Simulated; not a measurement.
# GeHCl₂ (doublet): PBE, r2SCAN, PBE0, B3LYP, wB97M-V, B2PLYP, RPA-PBE over vertical spin and charge gaps, cc-pVDZ, part 2 of 3

Gaussian basis; cc-pVDZ, all electrons in the functionals, frozen cores in the correlation of double hybrids and RPA. Earlier steps stand in the parts before.

## Step 13: PBE0, charge 1, triplet

Contents of in.yaml:

```yaml
crystal:
  periodic: [false, false, false]
  atoms:
    - {symbol: Ge, position_ang: [-0.052944, -0.610660, 0.000000]}
    - {symbol: Cl, position_ang: [0.036814, 0.646851, -1.743347]}
    - {symbol: Cl, position_ang: [0.036814, 0.646851, 1.743347]}
    - {symbol: H, position_ang: [1.225785, -1.495398, 0.000000]}
basis:
  gaussian: {orbitals: cc-pVDZ}
total_charge: 1
magnetization: {spin_polarized: true, initial_magnetization: 2}
hamiltonian: {xc: {name: PBE0}}
output: {forces: true, orbitals: {seedname: orbitals}}
```

Command:

```console
> dft run in.yaml --threads 1 --pin off --events-out ev --progress --plain --max-ram 2560MiB --backend cpu
```

Output:

```text
Functional definition: PBE0
  name "PBE0"
  cite "Adamo & Barone, J. Chem. Phys. 110, 6158 (1999) doi:10.1063/1.478522"
  cite "Perdew, Burke & Ernzerhof, Phys. Rev. Lett. 77, 3865 (1996) doi:10.1103/PhysRevLett.77.3865"
  parent pbe
  parameter a = 0.25
  parameter kappa = 0.804
  parameter beta = 0.06672455060314922
  exchange = (1 - a)*pbe_x(kappa = kappa, mu = beta*pi^2/3) + a*exact_x
  correlation = pbe_c(beta = beta)
759 factors; integrals over basis functions are off by at most 1.0e-3 eV
mean field evaluation 1: about -81551.7033 eV, gradient 1.7e1 eV
mean field evaluation 2: about -81550.3439 eV, gradient 2.3e1 eV
mean field evaluation 4: about -81553.5567 eV, gradient 8.2e-1 eV
mean field evaluation 8: about -81553.6043 eV, gradient 1.8e-1 eV
mean field evaluation 16: about -81553.6046 eV, gradient 1.0e-3 eV
mean field evaluation 32: about -81553.6237 eV, gradient 8.5e-2 eV
mean field evaluation 64: about -81553.6165 eV, gradient 4.4e-1 eV
mean field -81553.66721647 eV, -2997.0419911441 hartree, gradient 1.7e-6 eV, S^2 2.009543; 5 other end points of the search recorded, 0 dependent functions left out
the calculation of the forces begins
reference -81553.66723832 eV, -2997.0419919473 hartree; 34, 32 occupied and 34, 36 virtual orbitals, 759 factors
Total energy: -81553.66723832 eV, -2997.0419919473 hartree
Atom 0 at    -0.052944    -0.610660     0.000000 Å, force    -0.308762    -2.384204    -0.000000 eV/Å
Atom 1 at     0.036814     0.646851    -1.743347 Å, force     0.142491     1.140239    -0.527595 eV/Å
Atom 2 at     0.036814     0.646851     1.743347 Å, force     0.142491     1.140239     0.527595 eV/Å
Atom 3 at     1.225785    -1.495398     0.000000 Å, force     0.023780     0.103726     0.000000 eV/Å
Dipole moment:     0.063434    -0.155779     0.000000 e Å
```

Wall time 15 s (1 thread of AMD EPYC 7R13, shared host); peak memory 0.25 GiB.

From the report: ⟨S²⟩ of the determinant 2.010 (pure triplet: 2.00).

From charge 0, doublet: +1107.5 kJ/mol.

Orbitals, density, ELF and potential are computed afterwards from the orbital file.

Frontier orbitals at PBE0/cc-pVDZ (alpha spin), with the share of their density that lies nearest to each atom:

```
orbital  energy (eV)                                      lies on
   HOMO       -13.02  Ge1 57 %; H4 17 %; Cl2, Cl3 about 13 % each
   LUMO        -6.75  Ge1 48 %; Cl2, Cl3 about 19 % each; H4 13 %
```

ELF in a plane through or near 3 of the atoms.

Ten even steps from '0' (0.00) to '9' (1.00):
```
0000000000000000000000000000
0000000000000000000000000000
0000000000000000000000000000
0000000000136776310000000000
0000000001599999951000000000
0000000002899999972000000000
0000000001699999950000000000
0000000000278998620000000000
0000123321123333211233210000
0001246776421221246776421000
0002468867752112577688642000
0002577262774224761627752000
0002577252664224661428752000
0002478877763113677788742000
0001257888642002468887521000
0000123555320000235553210000
0000000111000000001110000000
0000000000000000000000000000
0000000000000000000000000000
0000000000000000000000000000
```
The map spans 8.7 Å across and 8.3 Å up, centred on the molecule. Atoms in the plane (x, y in Å): Cl2 (-1.7, -0.9), Cl3 (1.7, -0.9), H4 (0.0, 1.6).

log10 of the density (e/Å³) in the same plane.

Ten even steps from '0' (-4.0) to '9' (1.6):
```
0000000000000000000000000000
0000000000000000000000000000
0000000000111221110000000000
0000000001223333221000000000
0000000012344444432100000000
0000000123455665543210000000
0000011223456776543221100000
0001223334556666554333221000
0012334445566666655444332100
0123445666666776666665443210
0124556777766666677776554210
0234567798766666678987654321
0234567798766556678987654320
0124556777665445667776554210
0123455666554444556665443210
0012334444443333444444332100
0001223333322222233333221000
0000011121111001111211100000
0000000000000000000000000000
0000000000000000000000000000
```
The map spans 8.7 Å across and 8.3 Å up, centred on the molecule. Atoms in the plane (x, y in Å): Cl2 (-1.7, -0.9), Cl3 (1.7, -0.9), H4 (0.0, 1.6).

On the surface of density 0.002 e/bohr³ the electrostatic potential runs from 4.56 V near Cl3 to 7.13 V near Ge1.

The spin density lies nearest to Ge1 31 %; Cl2, Cl3 about 30 % each; H4 8 %.

## Step 14: B3LYP, charge 0, doublet

Changes to in.yaml since step 13:

```diff
@@ -9,5 +9,3 @@
   gaussian: {orbitals: cc-pVDZ}
-total_charge: 1
-magnetization: {spin_polarized: true, initial_magnetization: 2}
-hamiltonian: {xc: {name: PBE0}}
-output: {forces: true, orbitals: {seedname: orbitals}}
+magnetization: {spin_polarized: true, initial_magnetization: 1}
+hamiltonian: {xc: {name: B3LYP}}
```

Launched as before.

Output, cut to the lines that bear on the results:

```text
Functional definition: B3LYP
  name "B3LYP"
  cite "Stephens, Devlin, Chabalowski & Frisch, J. Phys. Chem. 98, 11623 (1994) doi:10.1021/j100096a001"
  cite "Becke, Phys. Rev. A 38, 3098 (1988) doi:10.1103/PhysRevA.38.3098"
  cite "Lee, Yang & Parr, Phys. Rev. B 37, 785 (1988) doi:10.1103/PhysRevB.37.785"
  cite "Vosko, Wilk & Nusair, Can. J. Phys. 58, 1200 (1980) doi:10.1139/p80-159"
[...]
759 factors; integrals over basis functions are off by at most 1.0e-3 eV
[...]
mean field -81582.44864697 eV, -2998.0996892065 hartree, gradient 2.6e-5 eV, S^2 0.752377; 0 other end points of the search recorded, 0 dependent functions left out
reference -81582.44885628 eV, -2998.0996968983 hartree; 34, 33 occupied and 34, 35 virtual orbitals, 759 factors
Total energy: -81582.44885628 eV, -2998.0996968983 hartree
```

Wall time 2.9 s (1 thread of AMD EPYC 7R13, shared host).

From the report: ⟨S²⟩ of the determinant 0.752 (pure doublet: 0.75).

## Step 15: B3LYP, charge 0, quartet

Changes to in.yaml since step 14:

```diff
@@ -9,3 +9,3 @@
   gaussian: {orbitals: cc-pVDZ}
-magnetization: {spin_polarized: true, initial_magnetization: 1}
+magnetization: {spin_polarized: true, initial_magnetization: 3}
 hamiltonian: {xc: {name: B3LYP}}
```

Launched as before.

Output, cut to the lines that bear on the results:

```text
Functional definition: B3LYP
  name "B3LYP"
  cite "Stephens, Devlin, Chabalowski & Frisch, J. Phys. Chem. 98, 11623 (1994) doi:10.1021/j100096a001"
  cite "Becke, Phys. Rev. A 38, 3098 (1988) doi:10.1103/PhysRevA.38.3098"
  cite "Lee, Yang & Parr, Phys. Rev. B 37, 785 (1988) doi:10.1103/PhysRevB.37.785"
  cite "Vosko, Wilk & Nusair, Can. J. Phys. 58, 1200 (1980) doi:10.1139/p80-159"
[...]
759 factors; integrals over basis functions are off by at most 1.0e-3 eV
[...]
mean field -81575.66671363 eV, -2997.8504577531 hartree, gradient 1.4e-6 eV, S^2 3.754277; 8 other end points of the search recorded, 0 dependent functions left out
reference -81575.66691458 eV, -2997.8504651380 hartree; 35, 32 occupied and 33, 36 virtual orbitals, 759 factors
Total energy: -81575.66691458 eV, -2997.8504651380 hartree
```

Wall time 17 s (1 thread of AMD EPYC 7R13, shared host); peak memory 0.25 GiB.

From the report: ⟨S²⟩ of the determinant 3.754 (pure quartet: 3.75).

From charge 0, doublet: +654.4 kJ/mol.

## Step 16: B3LYP, charge 1, singlet

Changes to in.yaml since step 15:

```diff
@@ -9,3 +9,3 @@
   gaussian: {orbitals: cc-pVDZ}
-magnetization: {spin_polarized: true, initial_magnetization: 3}
+total_charge: 1
 hamiltonian: {xc: {name: B3LYP}}
```

Launched as before.

Output, cut to the lines that bear on the results:

```text
Functional definition: B3LYP
  name "B3LYP"
  cite "Stephens, Devlin, Chabalowski & Frisch, J. Phys. Chem. 98, 11623 (1994) doi:10.1021/j100096a001"
  cite "Becke, Phys. Rev. A 38, 3098 (1988) doi:10.1103/PhysRevA.38.3098"
  cite "Lee, Yang & Parr, Phys. Rev. B 37, 785 (1988) doi:10.1103/PhysRevB.37.785"
  cite "Vosko, Wilk & Nusair, Can. J. Phys. 58, 1200 (1980) doi:10.1139/p80-159"
[...]
759 factors; integrals over basis functions are off by at most 1.0e-3 eV
[...]
mean field -81573.23470140 eV, -2997.7610829521 hartree, gradient 6.2e-5 eV, S^2 0.000000; 0 other end points of the search recorded, 0 dependent functions left out
reference -81573.23491132 eV, -2997.7610906667 hartree; 33, 33 occupied and 35, 35 virtual orbitals, 759 factors
Total energy: -81573.23491132 eV, -2997.7610906667 hartree
```

Wall time 1.7 s (1 thread of AMD EPYC 7R13, shared host).

From charge 0, doublet: +889.0 kJ/mol.

## Step 17: B3LYP, charge 1, triplet

Changes to in.yaml since step 16:

```diff
@@ -10,2 +10,3 @@
 total_charge: 1
+magnetization: {spin_polarized: true, initial_magnetization: 2}
 hamiltonian: {xc: {name: B3LYP}}
```

Same command.

Output, cut to the lines that bear on the results:

```text
Functional definition: B3LYP
  name "B3LYP"
  cite "Stephens, Devlin, Chabalowski & Frisch, J. Phys. Chem. 98, 11623 (1994) doi:10.1021/j100096a001"
  cite "Becke, Phys. Rev. A 38, 3098 (1988) doi:10.1103/PhysRevA.38.3098"
  cite "Lee, Yang & Parr, Phys. Rev. B 37, 785 (1988) doi:10.1103/PhysRevB.37.785"
  cite "Vosko, Wilk & Nusair, Can. J. Phys. 58, 1200 (1980) doi:10.1139/p80-159"
[...]
759 factors; integrals over basis functions are off by at most 1.0e-3 eV
[...]
mean field -81571.09475723 eV, -2997.6824414545 hartree, gradient 2.8e-6 eV, S^2 2.007884; 8 other end points of the search recorded, 0 dependent functions left out
reference -81571.09497123 eV, -2997.6824493186 hartree; 34, 32 occupied and 34, 36 virtual orbitals, 759 factors
Total energy: -81571.09497123 eV, -2997.6824493186 hartree
```

Run time: 21 s. Hardware: 1 thread of AMD EPYC 7R13, shared host; peak memory 0.25 GiB.

From the report: ⟨S²⟩ of the determinant 2.008 (pure triplet: 2.00).

From charge 0, doublet: +1095.5 kJ/mol.

## Step 18: wB97M-V, charge 0, doublet

Changes to in.yaml since step 17:

```diff
@@ -9,4 +9,4 @@
   gaussian: {orbitals: cc-pVDZ}
-total_charge: 1
-magnetization: {spin_polarized: true, initial_magnetization: 2}
-hamiltonian: {xc: {name: B3LYP}}
+magnetization: {spin_polarized: true, initial_magnetization: 1}
+hamiltonian: {xc: {name: wB97M-V}}
+output: {forces: true, orbitals: {seedname: orbitals}}
```

The command is unchanged.

Output:

```text
Functional definition: wB97M-V
  name "wB97M-V"
  cite "Mardirossian & Head-Gordon, J. Chem. Phys. 144, 214110 (2016) doi:10.1063/1.4952647"
  cite "Becke, J. Chem. Phys. 107, 8554 (1997) doi:10.1063/1.475007"
  cite "Vydrov & Van Voorhis, J. Chem. Phys. 133, 244103 (2010) doi:10.1063/1.3521275"
  # Of w^i u^j: cxij and so on, Table III.
  parameter omega = 0.3/bohr
  parameter cx = 0.15
  parameter cx01 = 1.007
  parameter cx10 = 0.259
  parameter css00 = 0.443
  parameter css04 = -1.437
  parameter css10 = -4.535
  parameter css20 = -3.390
  parameter css43 = 4.278
  parameter cos00 = 1.000
  parameter cos10 = 1.358
  parameter cos20 = 2.924
  parameter cos21 = -8.812
  parameter cos60 = -1.390
  parameter cos61 = 9.142
  parameter b = 6.0
  parameter c = 0.01
  gx(w, u) = 1 - cx + cx01*u + cx10*w
  gss(w, u) = css00 + css04*u^4 + css10*w + css20*w^2 + css43*w^4*u^3
  gos(w, u) = cos00 + cos10*w + (cos20 + cos21*u)*w^2 + (cos60 + cos61*u)*w^6
  exchange = spin_sum(e_x_unif_sr(omega)*gx(b97_w, b97_u_x)) + cx*exact_x_sr(omega) + exact_x_lr(omega)
  correlation = spin_sum(e_c_pw_mod_same_spin*gss(b97_w, b97_u_same))
      + integral(e_c_pw_mod_opposite_spin*gos(b97_w_opposite, b97_u_opposite)) + vv10(b, c)
759 factors; integrals over basis functions are off by at most 1.0e-3 eV
180 factors; integrals over basis functions are off by at most 1.0e-5 eV
mean field evaluation 1: about -81574.9561 eV, gradient 1.3e1 eV
mean field evaluation 2: about -81575.4782 eV, gradient 1.0e1 eV
mean field evaluation 4: about -81576.0385 eV, gradient 2.6e-1 eV
mean field evaluation 8: about -81576.0614 eV, gradient 4.8e-2 eV
mean field evaluation 16: about -81576.0615 eV, gradient 4.9e-5 eV
mean field -81576.06148345 eV, -2997.8649652765 hartree, gradient 4.2e-5 eV, S^2 0.752541; 0 other end points of the search recorded, 0 dependent functions left out
the calculation of the forces begins
reference -81576.06151484 eV, -2997.8649664298 hartree; 34, 33 occupied and 34, 35 virtual orbitals, 759 factors
Total energy: -81576.06151484 eV, -2997.8649664298 hartree
Atom 0 at    -0.052944    -0.610660     0.000000 Å, force    -0.028955    -0.380863     0.000000 eV/Å
Atom 1 at     0.036814     0.646851    -1.743347 Å, force     0.022959     0.174216    -0.206930 eV/Å
Atom 2 at     0.036814     0.646851     1.743347 Å, force     0.022959     0.174216     0.206930 eV/Å
Atom 3 at     1.225785    -1.495398     0.000000 Å, force    -0.016963     0.032432    -0.000000 eV/Å
Dipole moment:    -0.006929    -0.406501     0.000000 e Å
```

It took 13 s on 1 thread of AMD EPYC 7R13, shared host; peak memory 0.36 GiB.

From the report: ⟨S²⟩ of the determinant 0.753 (pure doublet: 0.75).

## Step 19: wB97M-V, charge 0, quartet

Changes to in.yaml since step 18:

```diff
@@ -9,3 +9,3 @@
   gaussian: {orbitals: cc-pVDZ}
-magnetization: {spin_polarized: true, initial_magnetization: 1}
+magnetization: {spin_polarized: true, initial_magnetization: 3}
 hamiltonian: {xc: {name: wB97M-V}}
```

The command is unchanged.

Output:

```text
Functional definition: wB97M-V
  name "wB97M-V"
  cite "Mardirossian & Head-Gordon, J. Chem. Phys. 144, 214110 (2016) doi:10.1063/1.4952647"
  cite "Becke, J. Chem. Phys. 107, 8554 (1997) doi:10.1063/1.475007"
  cite "Vydrov & Van Voorhis, J. Chem. Phys. 133, 244103 (2010) doi:10.1063/1.3521275"
  # Of w^i u^j: cxij and so on, Table III.
  parameter omega = 0.3/bohr
  parameter cx = 0.15
  parameter cx01 = 1.007
  parameter cx10 = 0.259
  parameter css00 = 0.443
  parameter css04 = -1.437
  parameter css10 = -4.535
  parameter css20 = -3.390
  parameter css43 = 4.278
  parameter cos00 = 1.000
  parameter cos10 = 1.358
  parameter cos20 = 2.924
  parameter cos21 = -8.812
  parameter cos60 = -1.390
  parameter cos61 = 9.142
  parameter b = 6.0
  parameter c = 0.01
  gx(w, u) = 1 - cx + cx01*u + cx10*w
  gss(w, u) = css00 + css04*u^4 + css10*w + css20*w^2 + css43*w^4*u^3
  gos(w, u) = cos00 + cos10*w + (cos20 + cos21*u)*w^2 + (cos60 + cos61*u)*w^6
  exchange = spin_sum(e_x_unif_sr(omega)*gx(b97_w, b97_u_x)) + cx*exact_x_sr(omega) + exact_x_lr(omega)
  correlation = spin_sum(e_c_pw_mod_same_spin*gss(b97_w, b97_u_same))
      + integral(e_c_pw_mod_opposite_spin*gos(b97_w_opposite, b97_u_opposite)) + vv10(b, c)
759 factors; integrals over basis functions are off by at most 1.0e-3 eV
180 factors; integrals over basis functions are off by at most 1.0e-5 eV
mean field evaluation 1: about -81568.2198 eV, gradient 6.6e0 eV
mean field evaluation 2: about -81568.4998 eV, gradient 4.0e0 eV
mean field evaluation 4: about -81568.6176 eV, gradient 2.7e-1 eV
mean field evaluation 8: about -81568.6472 eV, gradient 4.7e-2 eV
mean field evaluation 16: about -81568.6475 eV, gradient 4.3e-3 eV
mean field evaluation 32: about -81568.7513 eV, gradient 4.1e-1 eV
mean field evaluation 64: about -81568.7672 eV, gradient 4.2e-9 eV
mean field evaluation 96: about -81568.7667 eV, gradient 1.3e-2 eV
mean field evaluation 128: about -81568.5517 eV, gradient 2.1e0 eV
mean field -81568.76723501 eV, -2997.5969065905 hartree, gradient 9.9e-10 eV, S^2 3.755021; 7 other end points of the search recorded, 0 dependent functions left out
the calculation of the forces begins
reference -81568.76726643 eV, -2997.5969077452 hartree; 35, 32 occupied and 33, 36 virtual orbitals, 759 factors
Total energy: -81568.76726643 eV, -2997.5969077452 hartree
Atom 0 at    -0.052944    -0.610660     0.000000 Å, force     0.542836    -4.188712    -0.000000 eV/Å
Atom 1 at     0.036814     0.646851    -1.743347 Å, force    -0.122363     2.270965    -3.926026 eV/Å
Atom 2 at     0.036814     0.646851     1.743347 Å, force    -0.122363     2.270965     3.926026 eV/Å
Atom 3 at     1.225785    -1.495398     0.000000 Å, force    -0.298110    -0.353218    -0.000000 eV/Å
Dipole moment:    -0.021459     0.002664    -0.000000 e Å
```

Wall time 2.1 min (1 thread of AMD EPYC 7R13, shared host); peak memory 0.42 GiB.

From the report: ⟨S²⟩ of the determinant 3.755 (pure quartet: 3.75).

From charge 0, doublet: +703.8 kJ/mol.

## Step 20: wB97M-V, charge 1, singlet

Changes to in.yaml since step 19:

```diff
@@ -9,4 +9,4 @@
   gaussian: {orbitals: cc-pVDZ}
-magnetization: {spin_polarized: true, initial_magnetization: 3}
+total_charge: 1
 hamiltonian: {xc: {name: wB97M-V}}
-output: {forces: true, orbitals: {seedname: orbitals}}
+output: {orbitals: {seedname: orbitals}}
```

The command is unchanged.

Output, cut to the lines that bear on the results:

```text
Functional definition: wB97M-V
  name "wB97M-V"
  cite "Mardirossian & Head-Gordon, J. Chem. Phys. 144, 214110 (2016) doi:10.1063/1.4952647"
  cite "Becke, J. Chem. Phys. 107, 8554 (1997) doi:10.1063/1.475007"
  cite "Vydrov & Van Voorhis, J. Chem. Phys. 133, 244103 (2010) doi:10.1063/1.3521275"
  # Of w^i u^j: cxij and so on, Table III.
[...]
  gx(w, u) = 1 - cx + cx01*u + cx10*w
[...]
759 factors; integrals over basis functions are off by at most 1.0e-3 eV
180 factors; integrals over basis functions are off by at most 1.0e-5 eV
[...]
mean field -81566.77703432 eV, -2997.5237680639 hartree, gradient 5.0e-5 eV, S^2 0.000000; 0 other end points of the search recorded, 0 dependent functions left out
reference -81566.77706656 eV, -2997.5237692488 hartree; 33, 33 occupied and 35, 35 virtual orbitals, 759 factors
Total energy: -81566.77706656 eV, -2997.5237692488 hartree
```

It took 6.5 s on 1 thread of AMD EPYC 7R13, shared host.

From charge 0, doublet: +895.8 kJ/mol.

## Step 21: wB97M-V, charge 1, triplet

Changes to in.yaml since step 20:

```diff
@@ -10,3 +10,4 @@
 total_charge: 1
+magnetization: {spin_polarized: true, initial_magnetization: 2}
 hamiltonian: {xc: {name: wB97M-V}}
-output: {orbitals: {seedname: orbitals}}
+output: {forces: true, orbitals: {seedname: orbitals}}
```

The command is unchanged.

Output:

```text
Functional definition: wB97M-V
  name "wB97M-V"
  cite "Mardirossian & Head-Gordon, J. Chem. Phys. 144, 214110 (2016) doi:10.1063/1.4952647"
  cite "Becke, J. Chem. Phys. 107, 8554 (1997) doi:10.1063/1.475007"
  cite "Vydrov & Van Voorhis, J. Chem. Phys. 133, 244103 (2010) doi:10.1063/1.3521275"
  # Of w^i u^j: cxij and so on, Table III.
  parameter omega = 0.3/bohr
  parameter cx = 0.15
  parameter cx01 = 1.007
  parameter cx10 = 0.259
  parameter css00 = 0.443
  parameter css04 = -1.437
  parameter css10 = -4.535
  parameter css20 = -3.390
  parameter css43 = 4.278
  parameter cos00 = 1.000
  parameter cos10 = 1.358
  parameter cos20 = 2.924
  parameter cos21 = -8.812
  parameter cos60 = -1.390
  parameter cos61 = 9.142
  parameter b = 6.0
  parameter c = 0.01
  gx(w, u) = 1 - cx + cx01*u + cx10*w
  gss(w, u) = css00 + css04*u^4 + css10*w + css20*w^2 + css43*w^4*u^3
  gos(w, u) = cos00 + cos10*w + (cos20 + cos21*u)*w^2 + (cos60 + cos61*u)*w^6
  exchange = spin_sum(e_x_unif_sr(omega)*gx(b97_w, b97_u_x)) + cx*exact_x_sr(omega) + exact_x_lr(omega)
  correlation = spin_sum(e_c_pw_mod_same_spin*gss(b97_w, b97_u_same))
      + integral(e_c_pw_mod_opposite_spin*gos(b97_w_opposite, b97_u_opposite)) + vv10(b, c)
759 factors; integrals over basis functions are off by at most 1.0e-3 eV
180 factors; integrals over basis functions are off by at most 1.0e-5 eV
mean field evaluation 1: about -81561.9949 eV, gradient 1.7e1 eV
mean field evaluation 2: about -81562.7437 eV, gradient 1.6e1 eV
mean field evaluation 4: about -81564.1920 eV, gradient 6.0e-1 eV
mean field evaluation 8: about -81564.2299 eV, gradient 1.5e-1 eV
mean field evaluation 16: about -81564.2319 eV, gradient 1.8e-3 eV
mean field evaluation 32: about -81564.2904 eV, gradient 1.2e-1 eV
mean field evaluation 64: about -81564.3080 eV, gradient 2.8e-1 eV
mean field -81564.31622743 eV, -2997.4333350790 hartree, gradient 4.6e-8 eV, S^2 2.012792; 5 other end points of the search recorded, 0 dependent functions left out
the calculation of the forces begins
reference -81564.31625900 eV, -2997.4333362389 hartree; 34, 32 occupied and 34, 36 virtual orbitals, 759 factors
Total energy: -81564.31625900 eV, -2997.4333362389 hartree
Atom 0 at    -0.052944    -0.610660     0.000000 Å, force    -0.228053    -2.501195     0.000000 eV/Å
Atom 1 at     0.036814     0.646851    -1.743347 Å, force     0.145804     1.167152    -0.343678 eV/Å
Atom 2 at     0.036814     0.646851     1.743347 Å, force     0.145804     1.167152     0.343678 eV/Å
Atom 3 at     1.225785    -1.495398     0.000000 Å, force    -0.063555     0.166890    -0.000000 eV/Å
Dipole moment:     0.056789    -0.162194    -0.000000 e Å
```

It took 61 s on 1 thread of AMD EPYC 7R13, shared host; peak memory 0.4 GiB.

From the report: ⟨S²⟩ of the determinant 2.013 (pure triplet: 2.00).

From charge 0, doublet: +1133.2 kJ/mol.

## Step 22: B2PLYP, charge 0, doublet

Changes to in.yaml since step 21:

```diff
@@ -9,5 +9,4 @@
   gaussian: {orbitals: cc-pVDZ}
-total_charge: 1
-magnetization: {spin_polarized: true, initial_magnetization: 2}
-hamiltonian: {xc: {name: wB97M-V}}
-output: {forces: true, orbitals: {seedname: orbitals}}
+magnetization: {spin_polarized: true, initial_magnetization: 1}
+hamiltonian: {xc: {name: B2PLYP}}
+correlation: {electrons: outside_noble_gas}
```

Same command.

Output, cut to the lines that bear on the results:

```text
Functional definition: B2PLYP
  name "B2PLYP"
  cite "Grimme, J. Chem. Phys. 124, 034108 (2006) doi:10.1063/1.2148954"
  cite "Becke, Phys. Rev. A 38, 3098 (1988) doi:10.1103/PhysRevA.38.3098"
  cite "Lee, Yang & Parr, Phys. Rev. B 37, 785 (1988) doi:10.1103/PhysRevB.37.785"
[...]
759 factors; integrals over basis functions are off by at most 1.0e-3 eV
[...]
mean field -81557.95936933 eV, -2997.1997248526 hartree, gradient 5.2e-6 eV, S^2 0.754569; 0 other end points of the search recorded, 0 dependent functions left out
24 core orbitals not correlated: weight in the atoms' cores, before any rotation towards them, 0.998 or more for the frozen orbitals, at most 0.001 for the correlated occupied ones
reference -81557.95950204 eV, -2997.1997297294 hartree; 10, 9 occupied and 34, 35 virtual orbitals, 759 factors
second order -11.48198440 eV of doubles, -0.00000000 eV of singles
Total energy: -81561.05963782 eV, -2997.3136576182 hartree
```

Wall time 3 s (1 thread of AMD EPYC 7R13, shared host).

From the report: ⟨S²⟩ of the determinant 0.755 (pure doublet: 0.75).

[end of part 2 of 3]
